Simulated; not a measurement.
# SiC (Moissanite): a point defect seen from the nuclei (Y on a C site), part 2 of 3

Wanted: the field gradients around Y on a C site in SiC (Moissanite), cell charge -1, before and after the neighbours move. The cell is a supercell built from a COD entry. Planned: a single point, then a relaxation, then a check of ecutwfc.

DFT, PBE, plane-wave PAW, default files, scalar-relativistic, as far as a step names no other. Earlier steps stand in the parts before.

### 3 Ions relaxed

Changes to input.yaml since step 2:

```diff
@@ -51,5 +51,4 @@
   efg: { contact_densities: true }
-  write_density: true
-  write_potential: true
-  elf: true
-  volumetric_format: npy
+relax:
+  f_tol: 0.03
+  max_steps: 40
```

Launch:

```bash
$ dft run input.yaml --threads 1 --pin off --max-ram 3072MiB --backend cpu --events-out ev --progress --plain --runs-dir out
```

Standard output:

```text
Warning: output.stress: scf.convergence.dr2_threshold = 1e-7 eV (the SCF's general default) is looser than the 3.2e-9 eV advised for a printed stress (1e-10 eV for each atom of the cell: 32). What an SCF threshold leaves in a stress goes as its square root, and in the free energy as the threshold itself, and one threshold admits the most on a small cell: of the crystals measured, under no hybrid functional and no lock of the moments, on runs that ended without the residual-converged pass, on stresses that held no estimate of that error, the worst erred by over 100 MPa in a component at 1e-7 eV an atom and by under 5 at 1e-10. Every solve of this run answers to scf.convergence.dr2_threshold, and the tensor of one is reported: a single SCF on the reported geometry and on this run's grids (its basis.xc_grid and basis.ecutrho_ratio typed), with scf.convergence.dr2_threshold at 3.2e-9 eV or tighter, prints it and tightens no other solve. Else set scf.convergence.dr2_threshold to 3.2e-9 eV or tighter. The threshold is an SCF's pass mark: one that does not reach it within its budget of iterations ends unconverged, or closes short of it on a stop that the run arms, and scf.convergence.dr2_threshold's page says what that costs each kind of run
Warning: RAYON_NUM_THREADS=1 ignored (pool sized by the plan → 1); use --threads N
Y: output.efg is read without spin–orbit coupling, which moves field gradients at and beside such atoms by some per cent and up to a factor of two; PAW files take it under magnetization.noncollinear and magnetization.spin_orbit
[... 10 set-up lines as earlier in the session ...]
Crystal: 32 atoms, lattice volume = 330.912 Å³
Basis set: ecut = 420 eV, 6459 PW (Γ), exchange–correlation on 90×90×144 points (8 copies of the dense FFT grid, shifted against one another)
Bands: 100, of which v1, the nominal top of the filled ones, is band 68 counted from 1 (67 counted from 0)
[... 2 set-up lines as earlier in the session ...]
k-points: 8 of 32 (time reversal used)
[... 10 set-up lines as earlier in the session ...]
SCF iter   1: F=—  HF=-17751.600950 eV  |F-HF|=—  |Δ(HF+E_count)|=         —  Δρ=1.62e-2  dr2=2.28e0  ethr=1.77e-3  ⟨swp⟩=6.0  Hψ=3707  notcnv=0  defer=85
preconditioner: auto → Resta (q_TF=auto, 2.352 Å⁻¹)  ε∞=4.9  [insulator: Δε(μ)=0.033 eV  Ē_g=12.026 eV  σ=0.010 eV  W_gap=0.65  n_scr=66 (ndim 8)  ℏωp=23.6 eV  f_vac=0.000  D(μ)=11.82/eV (n_scr^D=98)  ε∞_Penn≈4.9]
SCF iter   2: F=—  HF=-17751.249970 eV  |F-HF|=—  |Δ(HF+E_count)|=   3.51e-1  Δρ=7.08e-3  dr2=4.93e-1  ethr=1.67e-3  ⟨swp⟩=1.5  Hψ=933  notcnv=0  defer=147
SCF iter   3: F=—  HF=-17751.187215 eV  |F-HF|=—  |Δ(HF+E_count)|=   6.28e-2  Δρ=4.74e-3  dr2=1.04e-1  ethr=3.63e-4  ⟨swp⟩=2.6  Hψ=889  notcnv=0  defer=198
SCF iter   4: F=—  HF=-17751.198859 eV  |F-HF|=—  |Δ(HF+E_count)|=   1.16e-2  Δρ=5.22e-3  dr2=1.90e-1  ethr=7.64e-5  ⟨swp⟩=2.6  Hψ=1458  notcnv=0  defer=195
SCF iter   5: F=—  HF=-17751.183648 eV  |F-HF|=—  |Δ(HF+E_count)|=   1.52e-2  Δρ=3.37e-3  dr2=8.45e-2  ethr=7.64e-5  ⟨swp⟩=1.1  Hψ=685  notcnv=0  defer=195
SCF iter   6: F=—  HF=-17751.175339 eV  |F-HF|=—  |Δ(HF+E_count)|=   8.31e-3  Δρ=1.04e-3  dr2=8.63e-3  ethr=6.22e-5  ⟨swp⟩=1.5  Hψ=612  notcnv=0  defer=195
SCF iter   7: F=—  HF=-17751.174792 eV  |F-HF|=—  |Δ(HF+E_count)|=   5.48e-4  Δρ=2.04e-4  dr2=3.10e-4  ethr=6.35e-6  ⟨swp⟩=1.9  Hψ=690  notcnv=0  defer=195
SCF iter   8: F=-17751.174783 eV  HF=-17751.174783 eV  |F-HF|=3.64e-7  |Δ(HF+E_count)|=   8.53e-6  Δρ=1.95e-5  dr2=9.01e-7  ethr=1.65e-8  ⟨swp⟩=3.5  Hψ=2730  notcnv=0
SCF 1 converged in 8 iterations: F = -17751.174783 eV  dr2 = 9.01e-7
relax step   1: F+E_penalty+E_count = -17751.17478267 eV  Δ(F+E_penalty+E_count) = +0.000e0 eV  max|allowed force component| = 1.414e1 eV/Å  Δτ_max = 0.0000 Å  (8 SCF iters, dr2 threshold 2.25e-5 eV, accepted)
Initial density: handed on by an earlier stage of this run
Initial wavefunctions: those handed on with the density
SCF iter   1: F=—  HF=-17760.742860 eV  |F-HF|=—  |Δ(HF+E_count)|=         —  Δρ=2.34e-2  dr2=7.90e0  ethr=3.10e-3  ⟨swp⟩=5.2  Hψ=2368  notcnv=0  defer=67
preconditioner: auto → Kerker (q_TF=auto, 2.352 Å⁻¹)  [metal: Δε(μ)=0.008 eV  Ē_g=12.068 eV  σ=0.010 eV  W_gap=0.20  n_scr=66 (ndim 8)  ℏωp=23.6 eV  f_vac=0.000  D(μ)=24.86/eV (n_scr^D=286)]
SCF iter   2: F=—  HF=-17760.215222 eV  |F-HF|=—  |Δ(HF+E_count)|=   5.28e-1  Δρ=1.37e-2  dr2=2.24e0  ethr=3.10e-3  ⟨swp⟩=1.4  Hψ=923  notcnv=0  defer=81
preconditioner: auto → Resta (q_TF=auto, 2.352 Å⁻¹)  ε∞=4.8  [insulator: Δε(μ)=0.053 eV  Ē_g=12.056 eV  σ=0.010 eV  W_gap=0.75  n_scr=66 (ndim 8)  ℏωp=23.6 eV  f_vac=0.000  D(μ)=11.24/eV (n_scr^D=96)  ε∞_Penn≈4.8]
SCF iter   3: F=—  HF=-17759.937690 eV  |F-HF|=—  |Δ(HF+E_count)|=   2.78e-1  Δρ=3.86e-3  dr2=4.08e-1  ethr=1.65e-3  ⟨swp⟩=2.2  Hψ=720  notcnv=0  defer=142
SCF iter   4: F=—  HF=-17759.899737 eV  |F-HF|=—  |Δ(HF+E_count)|=   3.80e-2  Δρ=1.52e-3  dr2=7.64e-2  ethr=3.00e-4  ⟨swp⟩=1.8  Hψ=956  notcnv=0  defer=186
SCF iter   5: F=—  HF=-17759.890129 eV  |F-HF|=—  |Δ(HF+E_count)|=   9.61e-3  Δρ=5.57e-4  dr2=5.99e-3  ethr=5.62e-5  ⟨swp⟩=2.0  Hψ=752  notcnv=0  defer=196
SCF iter   6: F=—  HF=-17759.889330 eV  |F-HF|=—  |Δ(HF+E_count)|=   7.98e-4  Δρ=1.52e-4  dr2=3.94e-4  ethr=4.40e-6  ⟨swp⟩=2.0  Hψ=876  notcnv=0  defer=196
SCF iter   7: F=-17759.889276 eV  HF=-17759.889288 eV  |F-HF|=1.17e-5  |Δ(HF+E_count)|=   4.28e-5  Δρ=3.92e-5  dr2=1.54e-5  ethr=7.35e-8  ⟨swp⟩=3.0  Hψ=2567  notcnv=0
SCF 2 converged in 7 iterations: F = -17759.889276 eV  dr2 = 1.54e-5
relax step   2: F+E_penalty+E_count = -17759.88927591 eV  Δ(F+E_penalty+E_count) = -8.714e0 eV  max|allowed force component| = 7.456e0 eV/Å  Δτ_max = 0.1949 Å  (7 SCF iters, dr2 threshold 1.00e-4 eV, accepted)
SCF iter   1: F=—  HF=-17765.815670 eV  |F-HF|=—  |Δ(HF+E_count)|=         —  Δρ=2.30e-2  dr2=7.82e0  ethr=3.10e-3  ⟨swp⟩=4.9  Hψ=2377  notcnv=0  defer=76
preconditioner: auto → Resta (q_TF=auto, 2.352 Å⁻¹)  ε∞=4.8  [insulator: Δε(μ)=0.030 eV  Ē_g=12.119 eV  σ=0.010 eV  W_gap=0.62  n_scr=66 (ndim 8)  ℏωp=23.6 eV  f_vac=0.000  D(μ)=12.21/eV (n_scr^D=98)  ε∞_Penn≈4.8]
SCF iter   2: F=—  HF=-17764.753064 eV  |F-HF|=—  |Δ(HF+E_count)|=    1.06e0  Δρ=8.85e-3  dr2=5.21e-1  ethr=3.10e-3  ⟨swp⟩=2.4  Hψ=1028  notcnv=0  defer=169
preconditioner: auto → Kerker (q_TF=auto, 2.352 Å⁻¹)  [metal: Δε(μ)=0.020 eV  Ē_g=12.109 eV  σ=0.010 eV  W_gap=0.44  n_scr=66 (ndim 8)  ℏωp=23.6 eV  f_vac=0.000  D(μ)=12.03/eV (n_scr^D=98)]
SCF iter   3: F=—  HF=-17764.663860 eV  |F-HF|=—  |Δ(HF+E_count)|=   8.92e-2  Δρ=3.60e-3  dr2=5.70e-2  ethr=3.83e-4  ⟨swp⟩=2.9  Hψ=757  notcnv=0  defer=181
SCF iter   4: F=—  HF=-17764.655101 eV  |F-HF|=—  |Δ(HF+E_count)|=   8.76e-3  Δρ=7.69e-4  dr2=9.67e-3  ethr=4.19e-5  ⟨swp⟩=3.1  Hψ=1177  notcnv=0  defer=185
SCF iter   5: F=—  HF=-17764.654195 eV  |F-HF|=—  |Δ(HF+E_count)|=   9.06e-4  Δρ=3.15e-4  dr2=3.50e-3  ethr=7.11e-6  ⟨swp⟩=2.0  Hψ=671  notcnv=0  defer=186
SCF iter   6: F=—  HF=-17764.653773 eV  |F-HF|=—  |Δ(HF+E_count)|=   4.21e-4  Δρ=1.10e-4  dr2=5.57e-4  ethr=2.57e-6  ⟨swp⟩=2.0  Hψ=733  notcnv=0  defer=186
SCF iter   7: F=-17764.653655 eV  HF=-17764.653696 eV  |F-HF|=4.13e-5  |Δ(HF+E_count)|=   7.74e-5  Δρ=3.88e-5  dr2=4.53e-5  ethr=7.35e-8  ⟨swp⟩=3.1  Hψ=2430  notcnv=0
SCF 3 converged in 7 iterations: F = -17764.653655 eV  dr2 = 4.53e-5
relax step   3: F+E_penalty+E_count = -17764.65365475 eV  Δ(F+E_penalty+E_count) = -4.764e0 eV  max|allowed force component| = 3.262e0 eV/Å  Δτ_max = 0.1950 Å  (7 SCF iters, dr2 threshold 1.00e-4 eV, accepted)
[... from here on, the SCF cycles and remarks between the steps are left out ...]
relax step   4: F+E_penalty+E_count = -17766.53239913 eV  Δ(F+E_penalty+E_count) = -1.879e0 eV  max|allowed force component| = 1.668e0 eV/Å  Δτ_max = 0.1980 Å  (7 SCF iters, dr2 threshold 1.00e-4 eV, accepted)
relax step   5: F+E_penalty+E_count = -17766.90566585 eV  Δ(F+E_penalty+E_count) = -3.733e-1 eV  max|allowed force component| = 1.040e0 eV/Å  Δτ_max = 0.1653 Å  (6 SCF iters, dr2 threshold 1.00e-4 eV, accepted)
relax step   6: F+E_penalty+E_count = -17767.39164201 eV  Δ(F+E_penalty+E_count) = -4.860e-1 eV  max|allowed force component| = 1.111e0 eV/Å  Δτ_max = 0.1952 Å  (6 SCF iters, dr2 threshold 1.00e-4 eV, accepted)
relax step   7: F+E_penalty+E_count = -17767.64246821 eV  Δ(F+E_penalty+E_count) = -2.508e-1 eV  max|allowed force component| = 8.904e-1 eV/Å  Δτ_max = 0.1952 Å  (6 SCF iters, dr2 threshold 1.00e-4 eV, accepted)
relax step   8: F+E_penalty+E_count = -17767.71767431 eV  Δ(F+E_penalty+E_count) = -7.521e-2 eV  max|allowed force component| = 5.550e-1 eV/Å  Δτ_max = 0.0558 Å  (6 SCF iters, dr2 threshold 1.00e-4 eV, accepted)
relax step   9: F+E_penalty+E_count = -17767.79314164 eV  Δ(F+E_penalty+E_count) = -7.547e-2 eV  max|allowed force component| = 3.381e-1 eV/Å  Δτ_max = 0.0364 Å  (6 SCF iters, dr2 threshold 1.00e-4 eV, accepted)
relax step  10: F+E_penalty+E_count = -17767.94673804 eV  Δ(F+E_penalty+E_count) = -1.536e-1 eV  max|allowed force component| = 5.935e-1 eV/Å  Δτ_max = 0.0834 Å  (6 SCF iters, dr2 threshold 4.24e-5 eV, accepted)
relax step  11: F+E_penalty+E_count = -17768.14487038 eV  Δ(F+E_penalty+E_count) = -1.981e-1 eV  max|allowed force component| = 1.163e0 eV/Å  Δτ_max = 0.1536 Å  (6 SCF iters, dr2 threshold 1.00e-4 eV, accepted)
relax step  12: F+E_penalty+E_count = -17768.18722607 eV  Δ(F+E_penalty+E_count) = -4.236e-2 eV  max|allowed force component| = 1.504e-1 eV/Å  Δτ_max = 0.0313 Å  (5 SCF iters, dr2 threshold 1.00e-4 eV, accepted)
relax step  13: F+E_penalty+E_count = -17768.19402910 eV  Δ(F+E_penalty+E_count) = -6.803e-3 eV  max|allowed force component| = 7.925e-2 eV/Å  Δτ_max = 0.0222 Å  (6 SCF iters, dr2 threshold 1.41e-6 eV, accepted)
SCF iter   1: F=—  HF=-17768.196165 eV  |F-HF|=—  |Δ(HF+E_count)|=         —  Δρ=7.14e-4  dr2=1.91e-3  ethr=1.81e-5  ⟨swp⟩=3.0  Hψ=1657  notcnv=0  defer=184
preconditioner: auto → Resta (q_TF=auto, 2.352 Å⁻¹)  ε∞=4.8  [insulator: Δε(μ)=0.118 eV  Ē_g=12.164 eV  σ=0.010 eV  W_gap=0.99  n_scr=66 (ndim 8)  ℏωp=23.6 eV  f_vac=0.000  D(μ)=0.27/eV (n_scr^D=0)  ε∞_Penn≈4.8]
SCF iter   2: F=—  HF=-17768.195760 eV  |F-HF|=—  |Δ(HF+E_count)|=   4.05e-4  Δρ=3.61e-4  dr2=4.03e-4  ethr=1.41e-6  ⟨swp⟩=1.5  Hψ=924  notcnv=0  defer=184
SCF iter   3: F=—  HF=-17768.195671 eV  |F-HF|=—  |Δ(HF+E_count)|=   8.90e-5  Δρ=1.22e-4  dr2=2.37e-4  ethr=2.97e-7  ⟨swp⟩=2.0  Hψ=916  notcnv=0  defer=184
SCF iter   4: F=—  HF=-17768.195640 eV  |F-HF|=—  |Δ(HF+E_count)|=   3.10e-5  Δρ=3.87e-5  dr2=7.75e-6  ethr=1.74e-7  ⟨swp⟩=2.1  Hψ=728  notcnv=0  defer=184
SCF iter   5: F=—  HF=-17768.196174 eV  |F-HF|=—  |Δ(HF+E_count)|=   5.34e-4  Δρ=1.57e-5  dr2=9.51e-7  ethr=5.70e-9  ⟨swp⟩=2.0  Hψ=1007  notcnv=0  defer=184
SCF iter   6: F=-17768.196174 eV  HF=-17768.196174 eV  |F-HF|=1.27e-8  |Δ(HF+E_count)|=   4.41e-8  Δρ=3.75e-6  dr2=5.29e-8  ethr=7.35e-11  ⟨swp⟩=3.1  Hψ=2769  notcnv=0
SCF 14 converged in 6 iterations: F = -17768.196174 eV  dr2 = 5.29e-8
relax step  14: F+E_penalty+E_count = -17768.19617376 eV  Δ(F+E_penalty+E_count) = -2.145e-3 eV  max|allowed force component| = 2.038e-2 eV/Å  Δτ_max = 0.0089 Å  (6 SCF iters, accepted)
NSCF: frozen V_eff on 8 k-points
the band table was solved once a step of the walk had ended and its energy, with any forces and stress, was formed, with the checks that follow a solve (4397 applications of the Hamiltonian). They found nothing against the state; the energy, forces and stress were not computed again (output.eigenvalues in the input reference)
SCF converged after 6 iterations
Free energy (F): -17768.196174 eV
Harris-Foulkes:  -17768.196174 eV  (|F-HF|=1.27e-8)
Internal energy: -17768.195994 eV  (E = F + TS)
E sigma→0 (E₀):  -17768.196084 eV
Entropy (-TS):   -0.000180 eV (-0.006 meV/atom)
Fermi energy:    12.963980 eV
--- Per-component energies (eV) ---
[... 15 lines left out ...]
--- Forces (eV/Å), atoms counted from 1 ---
  atom   1  Si     0.00000000     0.00000000     0.00566821
  atom   2  Si     0.00000000    -0.00000000    -0.00399855
  atom   3  Si     0.00172536     0.00099614    -0.01274742
  atom   4  Si    -0.00016872    -0.00009741     0.02038312
  atom   5  Si     0.00000000    -0.00199227    -0.01274742
  atom   6  Si     0.00000000     0.00019483     0.02038312
[... 26 lines left out ...]
  max |Σ_I F_I| component: 3.40e-5 eV/Å
--- Stress (GPa, compression-positive) ---
       10.716575       0.000000       0.000000
        0.000000      10.716575       0.000000
        0.000000       0.000000      18.804322
  P = ⅓ Tr σ = 13.4125 GPa (134.125 kbar)
--- PAW observables at the nuclei: V_zz in 10²¹ V/m², potentials from the cell's mean, atoms counted from 1 ---
  atom   1  Si V_zz =    +1.012435   η = 0.0000   by run symmetry: allowed
            electrostatic potential = -1363.115388 V   contact ρ = 12809.353797 e/Å³
  atom   2  Si V_zz =    +5.040560   η = 0.0000   by run symmetry: allowed
            electrostatic potential = -1362.394710 V   contact ρ = 12807.917511 e/Å³
  atom   3  Si V_zz =    +0.866952   η = 0.7724   by run symmetry: allowed
            electrostatic potential = -1363.044663 V   contact ρ = 12807.333027 e/Å³
  atom   4  Si V_zz =    +0.271205   η = 0.8281   by run symmetry: allowed
            electrostatic potential = -1363.062056 V   contact ρ = 12806.786774 e/Å³
  atom   5  Si V_zz =    +0.866952   η = 0.7724   by run symmetry: allowed
            electrostatic potential = -1363.044663 V   contact ρ = 12807.333027 e/Å³
  atom   6  Si V_zz =    +0.271205   η = 0.8281   by run symmetry: allowed
            electrostatic potential = -1363.062056 V   contact ρ = 12806.786772 e/Å³
  atom   7  Si V_zz =    +0.866952   η = 0.7724   by run symmetry: allowed
            electrostatic potential = -1363.044663 V   contact ρ = 12807.333027 e/Å³
  atom   8  Si V_zz =    +0.271205   η = 0.8281   by run symmetry: allowed
            electrostatic potential = -1363.062056 V   contact ρ = 12806.786774 e/Å³
  atom   9  Si V_zz =    -4.633615   η = 0.0924   by run symmetry: allowed
            electrostatic potential = -1364.438522 V   contact ρ = 12810.728907 e/Å³
  atom  10  Si V_zz =    +3.734501   η = 0.8040   by run symmetry: allowed
            electrostatic potential = -1362.875250 V   contact ρ = 12807.756983 e/Å³
  atom  11  Si V_zz =    -4.633615   η = 0.0924   by run symmetry: allowed
            electrostatic potential = -1364.438522 V   contact ρ = 12810.728909 e/Å³
  atom  12  Si V_zz =    +3.734501   η = 0.8040   by run symmetry: allowed
            electrostatic potential = -1362.875250 V   contact ρ = 12807.756985 e/Å³
  atom  13  Si V_zz =    -4.633615   η = 0.0924   by run symmetry: allowed
            electrostatic potential = -1364.438522 V   contact ρ = 12810.728907 e/Å³
  atom  14  Si V_zz =    +3.734501   η = 0.8040   by run symmetry: allowed
            electrostatic potential = -1362.875250 V   contact ρ = 12807.756983 e/Å³
  atom  15  Si V_zz =    +1.267482   η = 0.0000   by run symmetry: allowed
            electrostatic potential = -1363.334938 V   contact ρ = 12807.894476 e/Å³
  atom  16  Si V_zz =    -1.714761   η = 0.0000   by run symmetry: allowed
            electrostatic potential = -1362.961446 V   contact ρ = 12807.101255 e/Å³
  atom  17  Y  V_zz =   -11.119264   η = 0.0000   by run symmetry: allowed
            electrostatic potential = -5719.734328 V   contact ρ = 443888.684772 e/Å³
  atom  18  C  V_zz =    +0.167185   η = 0.0000   by run symmetry: allowed
            electrostatic potential = -418.607251 V   contact ρ = 867.471249 e/Å³
  atom  19  C  V_zz =    -0.746422   η = 0.2907   by run symmetry: allowed
            electrostatic potential = -419.558120 V   contact ρ = 867.664351 e/Å³
  atom  20  C  V_zz =    +0.529241   η = 0.7105   by run symmetry: allowed
            electrostatic potential = -419.623805 V   contact ρ = 867.199481 e/Å³
  atom  21  C  V_zz =    -0.746422   η = 0.2907   by run symmetry: allowed
            electrostatic potential = -419.558120 V   contact ρ = 867.664351 e/Å³
  atom  22  C  V_zz =    +0.529241   η = 0.7105   by run symmetry: allowed
            electrostatic potential = -419.623805 V   contact ρ = 867.199481 e/Å³
  atom  23  C  V_zz =    -0.746422   η = 0.2907   by run symmetry: allowed
            electrostatic potential = -419.558120 V   contact ρ = 867.664351 e/Å³
  atom  24  C  V_zz =    +0.529241   η = 0.7105   by run symmetry: allowed
            electrostatic potential = -419.623805 V   contact ρ = 867.199481 e/Å³
  atom  25  C  V_zz =    -0.667630   η = 0.8986   by run symmetry: allowed
            electrostatic potential = -419.552415 V   contact ρ = 866.971403 e/Å³
  atom  26  C  V_zz =    +1.174894   η = 0.3160   by run symmetry: allowed
            electrostatic potential = -419.473538 V   contact ρ = 867.260629 e/Å³
  atom  27  C  V_zz =    -0.667630   η = 0.8986   by run symmetry: allowed
            electrostatic potential = -419.552415 V   contact ρ = 866.971403 e/Å³
  atom  28  C  V_zz =    +1.174894   η = 0.3160   by run symmetry: allowed
            electrostatic potential = -419.473538 V   contact ρ = 867.260629 e/Å³
  atom  29  C  V_zz =    -0.667630   η = 0.8986   by run symmetry: allowed
            electrostatic potential = -419.552415 V   contact ρ = 866.971403 e/Å³
  atom  30  C  V_zz =    +1.174894   η = 0.3160   by run symmetry: allowed
            electrostatic potential = -419.473538 V   contact ρ = 867.260629 e/Å³
  atom  31  C  V_zz =    -0.097584   η = 0.0000   by run symmetry: allowed
            electrostatic potential = -419.375226 V   contact ρ = 866.917975 e/Å³
  atom  32  C  V_zz =    +0.302678   η = 0.0000   by run symmetry: allowed
            electrostatic potential = -419.655243 V   contact ρ = 867.096058 e/Å³
--- Band table (eV; the first three rows and the last of 8) ---
[... 4 lines left out ...]
--- Relaxed structure (14 steps of the walk, 14 accepted, 0 SCFs on fresh bases) ---
  F+E_penalty+E_count = -17768.19617376 eV   max|allowed force component| = 2.038e-2 eV/Å
  atoms:
[... 32 lines left out ...]
--- Löwdin populations: 32 sites ---
  site symbol       q [e]
[... 32 lines left out ...]
  spilling = 0.012535 (of n_electrons = 136.000000)
```

Wall time 3.8 min (1 thread of Arm Neoverse V2, shared host); peak memory 0.71 GiB.

Relaxation path:

```
step  energy change (eV)  largest force component (eV/Å)
   1              0.0000                          14.144
   2             -8.7145                           7.456
   3            -13.4789                           3.262
   4            -15.3576                           1.668
   5            -15.7309                           1.040
   6            -16.2169                           1.111
   7            -16.4677                           0.890
   8            -16.5429                           0.555
   9            -16.6184                           0.338
  10            -16.7720                           0.594
  11            -16.9701                           1.163
  12            -17.0124                           0.150
  13            -17.0192                           0.079
  14            -17.0214                           0.020
```

Largest displacement: 1.174 Å (atom 1, Si); mean 0.162 Å.

State: no gap over 0.1 eV on the mesh, largest force 0.022 eV/Å, pressure 13.4 GPa.

Against step 2 (V_zz in 10²¹ V/m²; 10 of 16 rows, with the four largest changes of size):

```
site       atoms  V_zz, PBE  V_zz, PBE relaxed  η, PBE  η, PBE relaxed
   Y          17      -0.70             -11.12    0.00            0.00
 Si9   9, 11, 13      -2.73              -4.63    0.88            0.09
 Si1           1       1.47               1.01    0.00            0.00
 C19  19, 21, 23       1.23              -0.75    0.41            0.29
 C25  25, 27, 29       0.71              -0.67    0.05            0.90
 C26  26, 28, 30       0.78               1.17    0.14            0.32
 Si2           2       1.78               5.04    0.00            0.00
Si15          15       1.60               1.27    0.00            0.00
 Si3     3, 5, 7       1.42               0.87    0.17            0.77
Si10  10, 12, 14       1.61               3.73    0.03            0.80
```

Like atoms gathered into sites: 12 of 16, those nearest the defect, the farthest of each element and the two largest gradients.

```
site       atoms  distance from the defect (Å)  V_zz (10²¹ V/m²)     η  C_Q (MHz)
   Y          17                          0.00            -11.12  0.00          –
 Si1           1                          2.30              1.01  0.00          –
 Si9   9, 11, 13                          2.45             -4.63  0.09          –
 C26  26, 28, 30                          2.56              1.17  0.32          –
 C19  19, 21, 23                          3.19             -0.75  0.29          –
 Si3     3, 5, 7                          3.25              0.87  0.77          –
Si15          15                          3.83              1.27  0.00          –
 C32          32                          3.92              0.30  0.00          –
 C25  25, 27, 29                          3.94             -0.67  0.90          –
 Si2           2                          3.99              5.04  0.00          –
 Si4     4, 6, 8                          5.06              0.27  0.83          –
 C20  20, 22, 24                          5.23              0.53  0.71          –
```

Direction of the V_zz axis (Cartesian unit vector):

```
site  atom      x      y     z
 Si1     1   0.00   0.00  1.00
 Si2     2   0.00   0.00  1.00
 Si3     3  -0.50   0.87  0.00
 Si4     4  -0.20  -0.11  0.97
 Si9     9   0.64  -0.37  0.67
Si10    10   0.83  -0.48  0.30
Si15    15   0.00   0.00  1.00
Si16    16   0.00   0.00  1.00
   Y    17   0.00   0.00  1.00
 C18    18   0.00   0.00  1.00
```

The sizes of the gradients above 0.15 moved by 45 % in the median, over a factor of two at the site that moves most (small gradients counted from 0.15; Y, -0.70 to -11.12), with a change of sign at C19, C25, C31 and others.

[end of part 2 of 3]
